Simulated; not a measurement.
**LiHg: stress in a strained cell**

LiHg is deformed so: zz strain of +1 %. What stress and forces result, by LAPW, PAW and all-electron datasets made for the crystal?

Computed with an electronic-structure code (DFT PBEsol, scalar-relativistic, unless a step's input says otherwise).

### 1 The system as given

The structure is cubic, space group Pm-3m (No. 221). Conventional cell: a = 3.287 Å, b = 3.287 Å, c = 3.287 Å, α = 90.00°, β = 90.00°, γ = 90.00°. Li (site symmetry m-3m) is surrounded by 8 Hg at 2.85 Å. Around Hg (site symmetry m-3m) lie 8 Li at 2.85 Å.

As a file:

```cif
data_structure
_symmetry_space_group_name_H-M 'P 1'
_symmetry_Int_Tables_number 1
_cell_length_a 3.2870
_cell_length_b 3.2870
_cell_length_c 3.2870
_cell_angle_alpha 90.000
_cell_angle_beta 90.000
_cell_angle_gamma 90.000
_cell_volume 35.51
loop_
_atom_site_label
_atom_site_type_symbol
_atom_site_fract_x
_atom_site_fract_y
_atom_site_fract_z
_atom_site_occupancy
Li1 Li 0.00000 0.00000 0.00000 1
Hg1 Hg 0.50000 0.50000 0.50000 1
```

Atoms are numbered in the order of the input: Li1, Hg2.

### 2 After the deformation

Space group Pm-3m before, P4/mmm after.

### 3 Full-potential LAPW

Contents of input.yaml:

```yaml
crystal:
  lattice:
    - [3.287, 0.0, 0.0]
    - [0.0, 3.287, 0.0]
    - [0.0, 0.0, 3.31987]
  atoms:
    - { symbol: Li, position: [0.0, 0.0, 0.0] }
    - { symbol: Hg, position: [0.5, 0.5, 0.5] }
kpoints:
  mp_grid: { grid: [12, 12, 12] }
  band_path:
    path:
      - [0.0, 0.0, 0.0]
      - [0.0, 0.5, 0.0]
      - [0.5, 0.5, 0.0]
      - [0.0, 0.0, 0.0]
      - [0.0, 0.0, 0.5]
      - [0.0, 0.5, 0.5]
      - [0.5, 0.5, 0.5]
      - [0.0, 0.0, 0.5]
      - [0.0, 0.5, 0.0]
    npoints: 5
scf:
  occupations: { method: fermi_dirac, width: 0.05 }
hamiltonian:
  xc: pbesol
  pseudopotentials: { kind: all_electron, lapw: { basis_error: 0.00025 } }
output:
  forces: true
  stress: true
  eigenvalues: true
```

Started as:

```
$ dft run input.yaml --threads 1 --pin off --max-ram 3072MiB --backend cpu --events-out ev --progress --plain --runs-dir out
```

The log of the run:

```text
LAPW: plane waves up to 7.448 Å⁻¹, error target 2.5e-4 eV per atom; small_component_spin mean_spin; Li in spheres of 1.213 Å, 3 of its electrons in bands, Dirac shells []; Hg in spheres of 1.643 Å, 34 of its electrons in bands, Dirac shells []
Engine: dft
Pseudopotentials: kind: all_electron
Pseudopotential: Li, LAPW, valence charge 3, Koelling and Harmon's equation, gaussian nucleus
Pseudopotential: Hg, LAPW, valence charge 34, Koelling and Harmon's equation, gaussian nucleus
Functional definition: PBEsol
  exchange = pbesol_x
  correlation = pbesol_c
Crystal: 2 atoms, lattice volume = 35.869 Å³
Basis set: ecut = 211.37283382644375 eV, 251 PW (Γ), exchange–correlation at level 2
Bands: 23, of which v1, the nominal top of the filled ones, is band 19 counted from 1 (18 counted from 0)
Symmetry: 16 space group operations
Space group: P4/mmm (ITA 123), of the structure as read, at distance tolerance 3.3e-5 Å
k-points: 196 of 1728
Non-local potential: Li, projectors of the file, none
Non-local potential: Hg, projectors of the file, none
Initial density: superposition of atomic densities (chi_scale 0.1, normalization cell, long waves kept (reshape's long-wave potential 0.00 eV rms))
Initial wavefunctions: plane waves of lowest kinetic energy (no species holds an atomic orbital)
Functional: x = pbesol(κ = 0.804, μ = 0.12345679012345678), c = pbesol(β = 0.046)
iter 1 solved again at ethr=3.25e-4 eV; its pass at ethr=1.00e-1 eV (dr2=1.20e-1 eV) is discarded
SCF iter   1: F=—  HF=-533888.611235 eV  |F-HF|=—  |Δ(HF+E_count)|=         —  Δρ=1.48e-2  dr2=1.20e-1  ethr=3.25e-4  ⟨swp⟩=3.0  Hψ=28803  notcnv=0
preconditioner: auto → Kerker (q_TF=auto, 2.742 Å⁻¹)  [metal: Δε(μ)=0.098 eV  Ē_g=11.950 eV  σ=0.050 eV  W_gap=0.43  n_scr=18 (ndim 8)  ℏωp=22.4 eV  f_vac=0.000  D(μ)=0.51/eV (n_scr^D=0)]
SCF iter   2: F=—  HF=-533888.310225 eV  |F-HF|=—  |Δ(HF+E_count)|=   3.01e-1  Δρ=4.12e-3  dr2=1.24e-2  ethr=3.25e-4  ⟨swp⟩=2.9  Hψ=14241  notcnv=0
SCF iter   3: F=—  HF=-533888.278205 eV  |F-HF|=—  |Δ(HF+E_count)|=   3.20e-2  Δρ=4.65e-3  dr2=1.57e-2  ethr=3.35e-5  ⟨swp⟩=2.0  Hψ=13181  notcnv=0
SCF iter   4: F=—  HF=-533888.272820 eV  |F-HF|=—  |Δ(HF+E_count)|=         —  Δρ=2.87e-3  dr2=6.75e-3  ethr=3.35e-5  ⟨swp⟩=2.0  Hψ=13095  notcnv=0
the basis was enlarged: its passes take 67.5 KiB over the memory plan, 1 of 1 planned eigensolver slots
SCF iter   5: F=—  HF=-533888.271542 eV  |F-HF|=—  |Δ(HF+E_count)|=   1.28e-3  Δρ=1.35e-3  dr2=1.59e-3  ethr=1.82e-5  ⟨swp⟩=2.0  Hψ=12640  notcnv=0
iter 6 solved again at ethr=6.32e-8 eV; its pass at ethr=4.30e-6 eV (dr2=2.34e-5 eV) is discarded
SCF iter   6: F=—  HF=-533888.271464 eV  |F-HF|=—  |Δ(HF+E_count)|=   7.80e-5  Δρ=2.38e-4  dr2=2.33e-5  ethr=6.32e-8  ⟨swp⟩=2.0  Hψ=22268  notcnv=0
SCF iter   7: F=—  HF=-533888.271467 eV  |F-HF|=—  |Δ(HF+E_count)|=   2.75e-6  Δρ=6.63e-5  dr2=1.77e-6  ethr=6.31e-8  ⟨swp⟩=2.0  Hψ=13102  notcnv=0
SCF iter   8: F=-533888.271467 eV  HF=-533888.271467 eV  |F-HF|=3.60e-8  |Δ(HF+E_count)|=   3.49e-7  Δρ=1.45e-5  dr2=8.28e-8  ethr=4.78e-9  ⟨swp⟩=2.5  Hψ=13213  notcnv=0
SCF 1 converged in 8 iterations: F = -533888.271467 eV  dr2 = 8.28e-8
NSCF: frozen V_eff on 41 k-points
SCF converged after 8 iterations
Free energy (F): -533888.271467 eV
Harris-Foulkes:  -533888.271467 eV  (|F-HF|=3.60e-8)
Internal energy: -533888.267000 eV  (E = F + TS)
E sigma→0 (E₀):  -533888.269234 eV
Entropy (-TS):   -0.004468 eV (-2.234 meV/atom)
Fermi energy:    12.969165 eV
--- Per-component energies (eV) ---
  E_band       = -1614.113022
  E_kinetic    = 610707.997964
  E_xc         = -10038.305036
  E_electrostatic = -1134557.959928  (all electrons and nuclei)
  E_smearing   = -0.004468  (= −TS)
  E_closure    = 0.000000  (closes the sum)
  E_atoms      = -533884.892212  (free atoms, spherical and without spin; not in F)
  Σ components = -533888.271467   (vs F -533888.271467, Δ=0.00e0)
  Basis errors (estimates in eV, not in F): energy 3.5e-5 per atom: plane waves 2.8e-5 (2.1e-5 summed), levels above the bands 3.1e-48, relativity 3.2e-9, radial functions 6.6e-6, core shells 5.3e-8; eigenvalues (radial functions only) 9.7e-7; not estimated: angular momenta, meshes, grids; target (lapw.basis_error) 2.5e-4; muffin-tin radii Li 1.213 Å, Hg 1.643 Å
--- Forces (eV/Å), atoms counted from 1 ---
  atom   1  Li    -0.00000000     0.00000000     0.00000000
  atom   2  Hg     0.00000000     0.00000000     0.00000000
  max |Σ_I F_I| component: 4.19e-31 eV/Å
--- Stress (GPa, compression-positive) ---
       -1.353252       0.000000       0.000000
        0.000000      -1.353252       0.000000
        0.000000       0.000000      -1.358521
  P = ⅓ Tr σ = -1.3550 GPa (-13.550 kbar)
--- Band table (eV; the first three rows and the last of 196) ---
  k-point 0: bands = ["-102.3841", "-80.3938", "-80.3903", "-80.3900", "-80.3900", "-80.3872", "-80.3872", "-80.3872", "-50.7482", "-50.7476", "-50.7476", "-32.7167", "4.7569", "5.0599", "5.0847", "6.2416", "6.2416", "6.2587", "17.9076", "18.1690", "18.1690", "23.0563", "23.2203"]
  k-point 1: bands = ["-102.3841", "-80.3938", "-80.3903", "-80.3900", "-80.3900", "-80.3872", "-80.3872", "-80.3872", "-50.7490", "-50.7475", "-50.7475", "-32.7165", "4.8305", "5.0675", "5.1468", "6.2125", "6.2125", "6.2612", "17.2087", "18.3122", "18.3122", "23.2016", "23.6209"]
  k-point 2: bands = ["-102.3840", "-80.3938", "-80.3903", "-80.3900", "-80.3900", "-80.3872", "-80.3872", "-80.3872", "-50.7513", "-50.7474", "-50.7474", "-32.7159", "4.9443", "5.0886", "5.4332", "6.1346", "6.1346", "6.2680", "15.7521", "18.7316", "18.7316", "23.1479", "23.8253"]
  k-point 195: bands = ["-102.3834", "-80.3938", "-80.3903", "-80.3900", "-80.3900", "-80.3873", "-80.3872", "-80.3872", "-50.7596", "-50.7596", "-50.7583", "-32.7077", "5.1713", "5.1923", "5.1923", "6.6946", "6.7234", "13.9712", "15.3248", "15.3248", "15.3786", "18.0872", "18.0872"]
```

Wall time 36 s (1 thread of Intel Xeon Platinum 8488C (Sapphire Rapids), shared host); peak memory 0.62 GiB.

In short: pressure -1.36 GPa; no gap.

### 4 Frozen-core PAW

Contents of input.yaml:

```yaml
crystal:
  lattice:
    - [3.287, 0.0, 0.0]
    - [0.0, 3.287, 0.0]
    - [0.0, 0.0, 3.31987]
  atoms:
    - { symbol: Li, position: [0.0, 0.0, 0.0] }
    - { symbol: Hg, position: [0.5, 0.5, 0.5] }
kpoints:
  mp_grid: { grid: [12, 12, 12] }
scf:
  occupations: { method: fermi_dirac, width: 0.05 }
hamiltonian:
  xc: pbesol
  pseudopotentials: { kind: paw }
output:
  forces: true
  stress: true
  eigenvalues: true
  efg: { contact_densities: true }
  write_density: true
  write_potential: true
  elf: true
  volumetric_format: npy
```

Started as:

```
$ dft run input.yaml --threads 1 --pin off --max-ram 3072MiB --backend cpu --events-out ev --progress --plain --runs-dir out
```

The log of the run:

```text
Hg: output.efg is read without spin–orbit coupling, which moves field gradients at and beside such atoms by some per cent and up to a factor of two; PAW files take it under magnetization.noncollinear and magnetization.spin_orbit
[... 1 set-up line as earlier in the session ...]
Pseudopotentials: kind: paw
Pseudopotential: Li, paw, valence charge 3, recommended cutoff 420 eV (normal)
Pseudopotential: Hg, paw, valence charge 20, recommended cutoff 420 eV (normal)
[... 3 set-up lines as earlier in the session ...]
Crystal: 2 atoms, lattice volume = 35.869 Å³
Basis set: ecut = 420 eV, 739 PW (Γ), exchange–correlation on 48×48×48 points (8 copies of the dense FFT grid, shifted against one another)
Bands: 16, of which v1, the nominal top of the filled ones, is band 12 counted from 1 (11 counted from 0)
[... 2 set-up lines as earlier in the session ...]
k-points: 196 of 1728
Non-local potential: Li, projectors of the file, l = 0: 3, l = 1: 2, l = 2: 1
Non-local potential: Hg, projectors of the file, l = 0: 3, l = 1: 2, l = 2: 2, l = 3: 1
PAW form: soft (Blöchl's): semilocal exchange-correlation on the pseudo side does not see the compensation charge
PAW frozen core: Hg, regenerated for the run's functional, and the local potential with it (the file was generated under x = pbe(κ = 0.804, μ = 0.2195149727645171), c = pbe(β = 0.06672455060314922))
PAW one-centre angular grid: Li, 110 points (default); XC on 64 Gauss nodes
PAW one-centre angular grid: Hg, 590 points (default); XC on 64 Gauss nodes
Initial density: superposition of atomic densities (neutral atoms: chi_scale 0, normalization atom), corrected by the library's trained network
Initial wavefunctions: pseudopotential atomic-orbital guess
[... 1 set-up line as earlier in the session ...]
SCF iter   1: F=—  HF=-13871.853138 eV  |F-HF|=—  |Δ(HF+E_count)|=         —  Δρ=3.16e-3  dr2=3.49e-3  ethr=1.77e-3  ⟨swp⟩=5.9  Hψ=14791  notcnv=0
preconditioner: auto → none  [metal: Δε(μ)=0.104 eV  Ē_g=12.774 eV  σ=0.050 eV  W_gap=0.46  n_scr=6 (ndim 8)  ℏωp=22.4 eV  f_vac=0.000  D(μ)=0.52/eV (n_scr^D=0)  sad-step TF]
SCF iter   2: F=—  HF=-13871.852028 eV  |F-HF|=—  |Δ(HF+E_count)|=   1.11e-3  Δρ=1.36e-3  dr2=6.05e-4  ethr=1.52e-5  ⟨swp⟩=2.2  Hψ=6209  notcnv=0  defer=2
SCF iter   3: F=—  HF=-13871.851685 eV  |F-HF|=—  |Δ(HF+E_count)|=   3.43e-4  Δρ=2.08e-4  dr2=1.28e-5  ethr=2.63e-6  ⟨swp⟩=2.0  Hψ=4272  notcnv=0  defer=3
SCF iter   4: F=—  HF=-13871.851685 eV  |F-HF|=—  |Δ(HF+E_count)|=  3.35e-10  Δρ=1.11e-4  dr2=4.58e-6  ethr=5.56e-8  ⟨swp⟩=2.0  Hψ=4276  notcnv=0  defer=3
iter 5 did not close the SCF: its close was put off for the readings that it lacked (scf_convergence_deferred on its scf_iter line)
SCF iter   5: F=-13871.851684 eV  HF=-13871.851684 eV  |F-HF|=1.33e-8  |Δ(HF+E_count)|=   1.28e-6  Δρ=1.27e-5  dr2=4.76e-8  ethr=1.99e-8  ⟨swp⟩=2.2  Hψ=4681  notcnv=0  defer=3
SCF iter   6: F=-13871.851684 eV  HF=-13871.851684 eV  |F-HF|=1.11e-9  |Δ(HF+E_count)|=   3.01e-9  Δρ=1.59e-6  dr2=1.24e-9  ethr=2.07e-10  ⟨swp⟩=5.6  Hψ=16472  notcnv=0
SCF 1 converged in 6 iterations: F = -13871.851684 eV  dr2 = 1.24e-9
SCF converged after 6 iterations
Free energy (F): -13871.851684 eV
Harris-Foulkes:  -13871.851684 eV  (|F-HF|=1.11e-9)
Internal energy: -13871.847216 eV  (E = F + TS)
E sigma→0 (E₀):  -13871.849450 eV
Entropy (-TS):   -0.004467 eV (-2.234 meV/atom)
Fermi energy:    10.970220 eV
--- Per-component energies (eV) ---
  E_band       = -534.633672
  E_kinetic    = 626.279711
  E_local      = -3022.001873  (includes V_loc(G=0)·N_el)
  E_nonlocal   = 41.451434
  E_hartree    = 1275.493093
  E_xc         = -230.348363
  E_vxc        = -276.508876  (∫ρ·V_xc dr)
  E_paw        = -9819.588422  (= ΣΔE_a)
  E_vpaw       = -454.843281  (= ΣTr[D̂ρ^β])
  E_aug_tail   = 0.000872  (compensation charges beyond the density's cutoff)
  E_ewald      = -2743.462320
  E_core_change = 0.328651  (= ΣΔE_core)
  E_smearing   = -0.004467  (= −TS)
  E_closure    = -0.000000  (closes the sum)
  Σ components = -13871.851684   (vs F -13871.851684, Δ=0.00e0)
--- Forces (eV/Å), atoms counted from 1 ---
  atom   1  Li    -0.00000000     0.00000000     0.00000000
  atom   2  Hg     0.00000000    -0.00000000     0.00000000
  max |Σ_I F_I| component: 9.45e-29 eV/Å
--- Stress (GPa, compression-positive) ---
       -1.339808       0.000000       0.000000
        0.000000      -1.339808       0.000000
        0.000000       0.000000      -1.344926
  P = ⅓ Tr σ = -1.3415 GPa (-13.415 kbar)
--- PAW observables at the nuclei: V_zz in 10²¹ V/m², potentials from the cell's mean, atoms counted from 1 ---
  atom   1  Li V_zz =    +0.001115   η = 0.0000   by run symmetry: allowed
            electrostatic potential = -173.130326 V   contact ρ = 93.069095 e/Å³
  atom   2  Hg V_zz =    +0.169792   η = 0.0000   by run symmetry: allowed
            electrostatic potential = -16790.361835 V   contact ρ = 14111882.828917 e/Å³
--- Band table (eV; the first three rows and the last of 196) ---
  k-point 0: bands = ["-104.3895", "-52.7501", "-52.7495", "-52.7495", "-34.6979", "2.7565", "3.0610", "3.0858", "4.2425", "4.2425", "4.2596", "15.9080", "16.1694", "16.1694", "21.0552", "21.2189"]
  k-point 1: bands = ["-104.3895", "-52.7509", "-52.7495", "-52.7495", "-34.6977", "2.8304", "3.0687", "3.1478", "4.2134", "4.2134", "4.2621", "15.2094", "16.3126", "16.3126", "21.2003", "21.6197"]
  k-point 2: bands = ["-104.3894", "-52.7532", "-52.7493", "-52.7493", "-34.6971", "2.9447", "3.0897", "3.4339", "4.1355", "4.1355", "4.2689", "13.7531", "16.7319", "16.7319", "21.1467", "21.8255"]
  k-point 195: bands = ["-104.3888", "-52.7615", "-52.7615", "-52.7602", "-34.6888", "3.1724", "3.1934", "3.1934", "4.6956", "4.7245", "11.9722", "13.3262", "13.3262", "13.3800", "16.0874", "16.0874"]
```

Run time: 10 s. Hardware: 1 thread of Intel Xeon Platinum 8488C (Sapphire Rapids), shared host; peak memory 0.5 GiB.

Read from it: pressure -1.34 GPa; no gap; Vzz Li1 0 (by symmetry or below 0.004), Hg2 0.17 (η = 0.00) (10²¹ V/m²).

Density in a lattice plane of the grid's cell (edges 3.29 and 3.32 Å, at 0.000 of the third edge), which holds Li.

Ten even steps from '0' (0.06 e/Å³) to '9' (9.43 e/Å³):
```
764100000000000000000146
432000000000000000000023
110000000000000000000001
000000000000000000000000
000000000000000000000000
000000000000000000000000
000000000000000000000000
000000000000000000000000
000000000000000000000000
000000000000000000000000
000000000000000000000000
000000000000000000000000
000000000000000000000000
000000000000000000000000
000000000000000000000000
000000000000000000000000
110000000000000000000001
432000000000000000000023
764100000000000000000146
985200000000000000000258
```
Columns run along the first of these edges and rows up along the second, over one cell in 24 and 20 even steps from the bottom left corner. Atoms in the plane (fractional): Li at (0.00, 0.00).

ELF in the same plane.

Ten even steps from ' ' (0.01) to '@' (1.00):
```
@@@@@@##::        ..............        ::##@@@@
@@%%**==..      ..................      ..==**%%
++==--..        ....::::::::::....        ..--==
..            ....::::::::::::::....            
          ......::::::::::::::::::......        
        ....::::::::::::::::::::::::::....      
  ........::::::::::::::::::::::::::::::........
........::::::::::::::::::::::::::::::::::......
........::::::::::::::::::::::::::::::::::......
......::::::::::::::::::..::::::::::::::::::....
........::::::::::::::::::::::::::::::::::......
........::::::::::::::::::::::::::::::::::......
  ........::::::::::::::::::::::::::::::........
        ....::::::::::::::::::::::::::....      
          ......::::::::::::::::::......        
..            ....::::::::::::::....            
++==--..        ....::::::::::....        ..--==
@@%%**==..      ..................      ..==**%%
@@@@@@##::        ..............        ::##@@@@
@@@@@@%%--..      ..............      ..--%%@@@@
```
Columns run along the first of these edges and rows up along the second, over one cell in 24 and 20 even steps from the bottom left corner. Atoms in the plane (fractional): Li at (0.00, 0.00).

Both are smooth fields of the valence electrons: close to the nuclei they are not physical.

[end of part 1 of 2]
